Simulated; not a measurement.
# Al(110) (Fm-3m bulk, slab 7 Å thick) with one Rh in place of Al in a 2 × 2 cell: what a tunnelling microscope would see

The task: relax Al(110) (Fm-3m bulk, slab 7 Å thick) with one Rh in place of Al in a 2 × 2 cell and compute the vacuum tail of its states by energy, as an STM tip samples it.

Computed with an electronic-structure code (DFT LDA, scalar-relativistic, plane waves, PAW, unless a step's input says otherwise).

## 1. The structure to begin with

Symmetry: Pmm2, No. 25, orthorhombic system. Conventional cell: a = 5.725 Å, b = 8.096 Å, c = 24.156 Å, α = 90.00°, β = 90.00°, γ = 90.00°. Al (site symmetry 1) has 7 Al at 2.86 Å in its first shell of neighbours. Around Al (site symmetry mm2) lie 11 Al at 2.86 Å. Al (site symmetry 1) is surrounded by 12 Al at 2.86 Å. Al (site symmetry mm2) has 12 Al at 2.86 Å in its first shell of neighbours. Only part of the 15 independent sites is listed.

Structure file:

```
CELL_PARAMETERS angstrom
5.72468 0.00000 0.00000
0.00000 8.09592 0.00000
0.00000 0.00000 24.15585
ATOMIC_POSITIONS crystal
Al 0.25000 0.25000 0.35188
Al 0.25000 0.75000 0.35188
Al 0.75000 0.25000 0.35188
Al 0.75000 0.75000 0.35188
Al 0.00000 0.00000 0.41113
Al 0.00000 0.50000 0.41113
Al 0.50000 0.00000 0.41113
Al 0.50000 0.50000 0.41113
Al 0.25000 0.25000 0.47038
Al 0.25000 0.75000 0.47038
Al 0.75000 0.25000 0.47038
Al 0.75000 0.75000 0.47038
Al 0.00000 0.00000 0.52962
Al 0.00000 0.50000 0.52962
Al 0.50000 0.00000 0.52962
Al 0.50000 0.50000 0.52962
Al 0.25000 0.25000 0.58887
Al 0.25000 0.75000 0.58887
Al 0.75000 0.25000 0.58887
Al 0.75000 0.75000 0.58887
Al 0.00000 0.00000 0.64812
Al 0.00000 0.50000 0.64812
Al 0.50000 0.00000 0.64812
Rh 0.50000 0.50000 0.64812
```

Slab cut from the bulk at the bulk's listed lattice constants, lower half held.

## 2. Relaxing the atoms

input.yaml reads:

```yaml
crystal:
  lattice:
    - [5.72467994, 0.0, 0.0]
    - [0.0, 8.09592, 0.0]
    - [0.0, 0.0, 24.1558496683]
  atoms:
    - { symbol: Al, position: [0.25, 0.25, 0.3518816401] }
    - { symbol: Al, position: [0.25, 0.75, 0.3518816401] }
    - { symbol: Al, position: [0.75, 0.25, 0.3518816401] }
    - { symbol: Al, position: [0.75, 0.75, 0.3518816401] }
    - { symbol: Al, position: [0.0, 0.0, 0.411128982] }
    - { symbol: Al, position: [0.0, 0.5, 0.411128982] }
    - { symbol: Al, position: [0.5, 0.0, 0.411128982] }
    - { symbol: Al, position: [0.5, 0.5, 0.411128982] }
    - { symbol: Al, position: [0.25, 0.25, 0.4703763239] }
    - { symbol: Al, position: [0.25, 0.75, 0.4703763239] }
    - { symbol: Al, position: [0.75, 0.25, 0.4703763239] }
    - { symbol: Al, position: [0.75, 0.75, 0.4703763239] }
    - { symbol: Al, position: [0.0, 0.0, 0.5296236761] }
    - { symbol: Al, position: [0.0, 0.5, 0.5296236761] }
    - { symbol: Al, position: [0.5, 0.0, 0.5296236761] }
    - { symbol: Al, position: [0.5, 0.5, 0.5296236761] }
    - { symbol: Al, position: [0.25, 0.25, 0.588871018] }
    - { symbol: Al, position: [0.25, 0.75, 0.588871018] }
    - { symbol: Al, position: [0.75, 0.25, 0.588871018] }
    - { symbol: Al, position: [0.75, 0.75, 0.588871018] }
    - { symbol: Al, position: [0.0, 0.0, 0.6481183599] }
    - { symbol: Al, position: [0.0, 0.5, 0.6481183599] }
    - { symbol: Al, position: [0.5, 0.0, 0.6481183599] }
    - { symbol: Rh, position: [0.5, 0.5, 0.6481183599] }
basis:
  ecutwfc: 420.0
  fft_grid_basis: typed
kpoints:
  mp_grid: { grid: [5, 3, 1] }
hamiltonian:
  xc: lda
  pseudopotentials: { kind: paw }
scf:
  occupations: { method: gaussian, width: 0.1 }
output:
  forces: true
  eigenvalues: true
efield:
  axis: 3
  dipole_correction: true
  ramp_width: 0.04
relax:
  adjacent_minimum: "off"
  f_tol: 0.04
  max_steps: 40
  constraints: [{ sites: [0, 1, 2, 3, 4, 5, 6, 7, 8, 9, 10, 11] }]
```

Run with:

```bash
$ dft run input.yaml --threads 4 --pin off --max-ram 8847MiB --backend cpu --events-out ev --progress --plain --runs-dir out
```

The log of the run:

```text
Warning: RAYON_NUM_THREADS=4 ignored (pool sized by the plan → 4); use --threads N
Engine: dft, aarch64-unknown-linux-gnu
Pseudopotentials: kind: paw
Pseudopotential: Al, paw, valence charge 3, recommended cutoff 420 eV (normal), Al.paw
Pseudopotential: Rh, paw, valence charge 17, recommended cutoff 420 eV (normal), Rh.paw
Functional definition: SPW92
  exchange = slater_x
  correlation = pw_c
Crystal: 24 atoms, lattice volume = 1119.540 Å³
Basis set: ecut = 420 eV, 21977 PW (Γ)
Bands: 67, of which v1, the nominal top of the filled ones, is band 43 counted from 1 (42 counted from 0)
Symmetry: 4 space group operations
Space group: Pmm2 (ITA 25), of the structure as read, at distance tolerance 1.0e-4 Å
k-points: 6 of 15
Non-local potential: Al, projectors of the file, l = 0: 2, l = 1: 2, l = 2: 1
Non-local potential: Rh, projectors of the file, l = 0: 3, l = 1: 2, l = 2: 2, l = 3: 1
PAW form: soft (Blöchl's): semilocal exchange-correlation on the pseudo side does not see the compensation charge
PAW frozen core: Al, regenerated for the run's functional, and the local potential with it (the file was generated under x = pbe(κ = 0.804, μ = 0.2195149727645171), c = pbe(β = 0.06672455060314922))
PAW frozen core: Rh, regenerated for the run's functional, and the local potential with it (the file was generated under x = pbe(κ = 0.804, μ = 0.2195149727645171), c = pbe(β = 0.06672455060314922))
PAW one-centre angular grid: Al, 110 points (default); XC on 64 Gauss nodes
PAW one-centre angular grid: Rh, 590 points (default); XC on 64 Gauss nodes
Initial density: superposition of atomic densities (neutral atoms: chi_scale 0, normalization atom), corrected by the library's trained network
Initial wavefunctions: pseudopotential atomic-orbital guess
Functional: x = slater, c = lda
SCF iter   1: F=—  HF=-18067.648800 eV  |F-HF|=—  |Δ(HF+E_count)|=         —  Δρ=2.90e-3  dr2=2.40e-1  ethr=1.77e-3  p=-0.064 e·Å  D=-1.03e-2 V/Å  ΔV_dip=0.25 eV  dr2_dipole=1.08e-3  V_vac-E_F(+/−)=4.43/4.19 eV  ⟨swp⟩=10.3  Hψ=2435  notcnv=0  defer=2
efield: sawtooth ramp at fractional position 0.9800 (placed from the atoms, in the widest stretch of the axis that holds none; the zero of the levels goes with the place), width 0.0400; the density the first Hamiltonian is built on has a dipole p = -0.064 e·Å; the dipole correction subtracts the counter field D = -1.03e-2 V/Å, which shifts the + side's vacuum level by +0.25 eV against the − side's; the planar-averaged density in the ramp window peaks in size at 1.1e-5 e/Å³
preconditioner: auto → LDOS  [metal: Δε(μ)=0.033 eV  Ē_g=5.764 eV  σ=0.100 eV  W_gap=0.18  n_scr=110 (ndim 8)  ℏωp=9.8 eV  f_vac=0.520  D(μ)=14.53/eV (n_scr^D=70)  β→1.0]
SCF iter   2: F=—  HF=-18067.605826 eV  |F-HF|=—  |Δ(HF+E_count)|=   4.30e-2  Δρ=1.19e-3  dr2=3.06e-2  ethr=2.79e-4  p=-0.063 e·Å  D=-1.02e-2 V/Å  ΔV_dip=0.25 eV  dr2_dipole=2.57e-3  V_vac-E_F(+/−)=4.38/4.13 eV  ⟨swp⟩=2.3  Hψ=665  notcnv=0  defer=25
SCF iter   3: F=—  HF=-18067.604780 eV  |F-HF|=—  |Δ(HF+E_count)|=   1.05e-3  Δρ=6.66e-4  dr2=7.70e-3  ethr=3.56e-5  p=-0.058 e·Å  D=-9.39e-3 V/Å  ΔV_dip=0.23 eV  dr2_dipole=3.44e-5  V_vac-E_F(+/−)=4.34/4.11 eV  ⟨swp⟩=2.5  Hψ=619  notcnv=0  defer=25
SCF iter   4: F=—  HF=-18067.603543 eV  |F-HF|=—  |Δ(HF+E_count)|=   1.24e-3  Δρ=1.73e-4  dr2=1.10e-3  ethr=8.95e-6  p=-0.061 e·Å  D=-9.82e-3 V/Å  ΔV_dip=0.24 eV  dr2_dipole=1.78e-4  V_vac-E_F(+/−)=4.34/4.10 eV  ⟨swp⟩=2.0  Hψ=578  notcnv=0  defer=25
SCF iter   5: F=—  HF=-18067.603467 eV  |F-HF|=—  |Δ(HF+E_count)|=   7.59e-5  Δρ=6.37e-5  dr2=1.19e-4  ethr=1.28e-6  p=-0.061 e·Å  D=-9.82e-3 V/Å  ΔV_dip=0.24 eV  dr2_dipole=1.97e-5  V_vac-E_F(+/−)=4.33/4.09 eV  ⟨swp⟩=2.0  Hψ=500  notcnv=0  defer=25
SCF iter   6: F=-18067.603455 eV  HF=-18067.603458 eV  |F-HF|=2.34e-6  |Δ(HF+E_count)|=   9.42e-6  Δρ=1.54e-5  dr2=6.26e-6  ethr=4.65e-8  p=-0.061 e·Å  D=-9.83e-3 V/Å  ΔV_dip=0.24 eV  dr2_dipole=9.61e-7  V_vac-E_F(+/−)=4.33/4.09 eV  ⟨swp⟩=20.0  Hψ=2814  notcnv=0
SCF 1 converged in 6 iterations: F = -18067.603455 eV  dr2 = 6.26e-6
relax step   1: F+E_penalty+E_count = -18067.60345519 eV  Δ(F+E_penalty+E_count) = +0.000e0 eV  max|allowed force component| = 3.312e0 eV/Å  Δτ_max = 0.0000 Å  (6 SCF iters, dr2 threshold 4.00e-5 eV, accepted)
[... from here on, the SCF cycles and remarks between the steps are left out ...]
relax step   2: F+E_penalty+E_count = -18068.38573250 eV  Δ(F+E_penalty+E_count) = -7.823e-1 eV  max|allowed force component| = 2.719e0 eV/Å  Δτ_max = 0.1950 Å  (5 SCF iters, dr2 threshold 1.00e-4 eV, accepted)
relax step   3: F+E_penalty+E_count = -18068.93658400 eV  Δ(F+E_penalty+E_count) = -5.509e-1 eV  max|allowed force component| = 1.455e0 eV/Å  Δτ_max = 0.1949 Å  (5 SCF iters, dr2 threshold 1.00e-4 eV, accepted)
relax step   4: F+E_penalty+E_count = -18069.26488980 eV  Δ(F+E_penalty+E_count) = -3.283e-1 eV  max|allowed force component| = 3.703e-1 eV/Å  Δτ_max = 0.1946 Å  (6 SCF iters, dr2 threshold 1.00e-4 eV, accepted)
relax step   5: F+E_penalty+E_count = -18069.41158391 eV  Δ(F+E_penalty+E_count) = -1.467e-1 eV  max|allowed force component| = 6.798e-2 eV/Å  Δτ_max = 0.1945 Å  (7 SCF iters, dr2 threshold 8.87e-6 eV, accepted)
relax step   6: F+E_penalty+E_count = -18069.41316556 eV  Δ(F+E_penalty+E_count) = -1.582e-3 eV  max|allowed force component| = 6.603e-2 eV/Å  Δτ_max = 0.0545 Å  (7 SCF iters, accepted)
relax step   7: F+E_penalty+E_count = -18069.41532834 eV  Δ(F+E_penalty+E_count) = -2.163e-3 eV  max|allowed force component| = 1.098e-2 eV/Å  Δτ_max = 0.0123 Å  (6 SCF iters, accepted)
SCF converged after 6 iterations
Free energy (F): -18069.415328 eV
Harris-Foulkes:  -18069.415328 eV  (|F-HF|=8.41e-8)
Internal energy: -18069.336606 eV  (E = F + TS)
E sigma→0 (E₀):  -18069.375967 eV
Entropy (-TS):   -0.078723 eV (-3.280 meV/atom)
Fermi energy:    0.293949 eV
Dipole field:    D = -0.008393 V/Å  (p = -0.051929 e·Å, saw-weighted, corrected)
Work function:   Φ+ = 4.1755 eV   Φ− = 3.9727 eV
Levels:          The Fermi level and band energies are counted from a zero that moves with the ramp; work functions are not
--- Per-component energies (eV) ---
  E_band       = -724.282693
  E_kinetic    = 1086.487901
  E_local      = -28216.352277  (includes V_loc(G=0)·N_el)
  E_nonlocal   = 619.509293
  E_hartree    = 13545.455501
  E_xc         = -1113.492006
  E_vxc        = -936.382893  (∫ρ·V_xc dr)
  E_paw        = -13660.464262  (= ΣΔE_a)
  E_vpaw       = -368.723317  (= ΣTr[D̂ρ^β])
  E_aug_tail   = 0.000687  (compensation charges beyond the density's cutoff)
  E_efield     = 0.000218  (sawtooth field / dipole correction)
  E_vefield    = 0.268752  (∫n·V_field dr)
  E_ewald      = 9667.614377
  E_core_change = 1.903962  (= ΣΔE_core)
  E_smearing   = -0.078723  (= −TS)
  E_closure    = 0.000000  (closes the sum)
  Σ components = -18069.415328   (vs F -18069.415328, Δ=0.00e0)
--- Forces (eV/Å), atoms counted from 1 ---
  atom   1  Al    -0.03565661    -0.05909823     0.62731461
  atom   2  Al    -0.03565661     0.05909823     0.62731461
  atom   3  Al     0.03565661    -0.05909823     0.62731461
  atom   4  Al     0.03565661     0.05909823     0.62731461
  atom   5  Al    -0.00000000     0.00000000    -0.33820022
  atom   6  Al     0.00000000     0.00000000    -0.40482445
  atom   7  Al    -0.00000000     0.00000000    -0.25714382
  atom   8  Al    -0.00000000     0.00000000    -0.43477074
  atom   9  Al    -0.07526620    -0.08795895    -0.27002651
  atom  10  Al    -0.07526620     0.08795895    -0.27002651
  atom  11  Al     0.07526620    -0.08795895    -0.27002651
  atom  12  Al     0.07526620     0.08795895    -0.27002651
  atom  13  Al    -0.00000000     0.00000000     0.00158575
  atom  14  Al     0.00000000     0.00000000     0.00897214
  atom  15  Al    -0.00000000     0.00000000     0.00176252
  atom  16  Al    -0.00000000     0.00000000     0.00072071
  atom  17  Al    -0.00008548     0.00209399    -0.00283357
  atom  18  Al    -0.00008548    -0.00209399    -0.00283357
  atom  19  Al     0.00008548     0.00209399    -0.00283357
  atom  20  Al     0.00008548    -0.00209399    -0.00283357
  atom  21  Al    -0.00000000     0.00000000    -0.00160651
  atom  22  Al     0.00000000    -0.00000000    -0.00625567
  atom  23  Al    -0.00000000     0.00000000     0.00099832
  atom  24  Rh     0.00000000    -0.00000000     0.01097992
  max |Σ_I F_I| component: 3.60e-5 eV/Å
--- Band table (eV; the first three rows and the last of 6) ---
  k-point 0: bands = ["-77.7032", "-45.7875", "-45.6916", "-45.6712", "-10.5396", "-9.1092", "-8.3798", "-8.2697", "-7.1879", "-6.9341", "-6.9188", "-6.1474", "-6.1225", "-5.0621", "-5.0179", "-4.7512", "-4.7316", "-4.5315", "-4.1578", "-4.1050", "-4.1009", "-3.9136", "-3.2385", "-3.1230", "-3.0790", "-2.9593", "-2.8224", "-2.6411", "-2.6092", "-2.5728", "-2.3657", "-2.0820", "-1.8709", "-1.7535", "-1.7386", "-1.6322", "-1.1600", "-0.9838", "-0.8455", "-0.7531", "-0.5780", "-0.1585", "-0.0318", "0.3323", "0.3399", "0.4814", "0.5258", "0.6853", "0.8122", "0.9738", "1.5633", "1.8279", "2.0179", "2.0618", "2.1208", "2.1280", "2.6881", "2.7565", "2.9998", "3.0858", "3.2566", "3.3602", "3.4034", "3.4273", "3.4554", "3.6210", "3.7057"]
[... 3 lines left out ...]
--- Relaxed structure (7 steps of the walk, 7 accepted, 0 SCFs on fresh bases) ---
  F+E_penalty+E_count = -18069.41532834 eV   max|allowed force component| = 1.098e-2 eV/Å
  atoms:
    - { symbol: Al, position: [0.25, 0.25000000000000006, 0.3518816401] }
    - { symbol: Al, position: [0.25, 0.7500000000000001, 0.3518816401] }
    - { symbol: Al, position: [0.75, 0.25000000000000006, 0.3518816401] }
    - { symbol: Al, position: [0.75, 0.7500000000000001, 0.3518816401] }
    - { symbol: Al, position: [0.0, 0.0, 0.41112898200000003] }
    - { symbol: Al, position: [0.0, 0.5000000000000001, 0.41112898200000003] }
    - { symbol: Al, position: [0.5, 0.0, 0.41112898200000003] }
    - { symbol: Al, position: [0.5, 0.5000000000000001, 0.41112898200000003] }
    - { symbol: Al, position: [0.25, 0.25000000000000006, 0.4703763239] }
    - { symbol: Al, position: [0.25, 0.7500000000000001, 0.4703763239] }
    - { symbol: Al, position: [0.75, 0.25000000000000006, 0.4703763239] }
    - { symbol: Al, position: [0.75, 0.7500000000000001, 0.4703763239] }
    - { symbol: Al, position: [3.111938513995236e-33, -7.865203557631868e-34, 0.5229370350180523] }
    - { symbol: Al, position: [-1.864271949304747e-33, 0.5000000000000001, 0.5230029957385992] }
    - { symbol: Al, position: [0.5, -4.10358446485141e-34, 0.5242434641994405] }
    - { symbol: Al, position: [0.5, 0.5000000000000001, 0.5207308519893696] }
    - { symbol: Al, position: [0.25335101294502416, 0.26097725043827885, 0.5874270253125808] }
    - { symbol: Al, position: [0.25335101294502416, 0.739022749561721, 0.5874270253125808] }
    - { symbol: Al, position: [0.746648987054976, 0.26097725043827885, 0.5874270253125808] }
    - { symbol: Al, position: [0.746648987054976, 0.739022749561721, 0.5874270253125808] }
    - { symbol: Al, position: [1.3204712072898703e-33, -3.5534662576068364e-34, 0.6314053749195453] }
    - { symbol: Al, position: [-1.5475586123651984e-33, 0.5000000000000001, 0.6362841920150454] }
    - { symbol: Al, position: [0.5, -8.920835793155238e-35, 0.6325724059378806] }
    - { symbol: Rh, position: [0.5, 0.5000000000000001, 0.6176532064476853] }
```

Run time: 2.9 min. Hardware: 4 threads of Arm Neoverse N1, shared host; peak memory 1.8 GiB.

The steps of the relaxation:

| step | E - E(step 1) (eV/cell) | largest force component (eV/Å) |
| --- | --- | --- |
| 1 | 0.0000 | 3.3116 |
| 2 | -0.7823 | 2.7186 |
| 3 | -1.3331 | 1.4553 |
| 4 | -1.6614 | 0.3703 |
| 5 | -1.8081 | 0.0680 |
| 6 | -1.8097 | 0.0660 |
| 7 | -1.8119 | 0.0110 |

Step 1 is the start.

A dipole layer in the vacuum cancels the field that periodic copies would set up if the slab's two faces differ.

Atoms 1, 2, 3, 4, 5, 6, 7, 8, 9, 10, 11, 12 (counted from 1; the input counts from 0) are held at their places.

Read from this run: work function 4.18 eV (top face), 3.97 eV (bottom face); dipole along +c -0.052 e·Å per cell.

[end of part 1 of 2]
